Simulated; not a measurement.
# InGaAs2: the cost of one run

Method: DFT PBEsol, scalar-relativistic, plane waves, PAW.

### 1 Starting point

It takes space group P-4m2 (No. 115, tetragonal). Conventional cell: a = 4.225 Å, b = 4.225 Å, c = 5.962 Å, α = 90.00°, β = 90.00°, γ = 90.00°. Around In (site symmetry -4m2) lie 4 As at 2.65 Å. Ga (site symmetry -4m2) has 4 As at 2.52 Å in its first shell of neighbours. As (site symmetry 2mm) is surrounded by 2 Ga at 2.52 Å and 2 In at 2.65 Å.

Coordinates:

```cif
data_structure
_symmetry_space_group_name_H-M 'P 1'
_symmetry_Int_Tables_number 1
_cell_length_a 4.2250
_cell_length_b 4.2250
_cell_length_c 5.9621
_cell_angle_alpha 90.000
_cell_angle_beta 90.000
_cell_angle_gamma 90.000
_cell_volume 106.43
loop_
_atom_site_label
_atom_site_type_symbol
_atom_site_fract_x
_atom_site_fract_y
_atom_site_fract_z
_atom_site_occupancy
In1 In 0.00000 0.00000 0.50000 1
Ga1 Ga 0.50000 0.50000 0.00000 1
As1 As 0.50000 0.00000 0.76848 1
As2 As 0.00000 0.50000 0.23153 1
```

It goes back to an entry of the Materials Project, which need not be the stable form.

No relaxation comes first: the listed cell is the starting point.

### 2 The reference cell

Reference values: F = -18895.5641 eV; pressure -2.66 GPa; largest force 0.036 eV/Å; gap on the mesh none (metal). It was computed beforehand with the settings of the runs below.

### 3 The scan: a sublattice displacement scan

Every In atom is moved by x along the Cartesian unit vector (-0.501, -0.501, -0.706); the cell and all other atoms stay fixed. Forces below are components along that vector, summed over the moved atoms.

### 4 x = -0.100 Å

Contents of input.yaml:

```yaml
crystal:
  lattice:
    - [4.2250012014, 0.0, 0.0]
    - [0.0, 4.2250012014, 0.0]
    - [0.0, 0.0, 5.962148]
  atoms:
    - { symbol: In, position: [0.011847104, 0.011847104, 0.511847104] }
    - { symbol: Ga, position: [0.5, 0.5, 0.0] }
    - { symbol: As, position: [0.5, 0.0, 0.768475] }
    - { symbol: As, position: [0.0, 0.5, 0.231525] }
basis:
  ecutwfc: 420
kpoints:
  mp_grid: { grid: [12, 12, 8] }
hamiltonian:
  xc: pbesol
scf:
  occupations: { method: gaussian, width: 0.15 }
output:
  forces: true
  stress: true
  eigenvalues: true
  write_density: true
  write_potential: true
  elf: true
  volumetric_format: npy
```

Run with:

```sh
> dft run input.yaml --threads 1 --pin off --max-ram 2560MiB --backend cpu --events-out ev --progress --plain --runs-dir out
```

**Question.** How long does this run take on 1 thread of Intel Xeon at 2.70GHz, shared host, and how much memory does it need?

About 4.7 min, with a peak of 1.6 GiB.
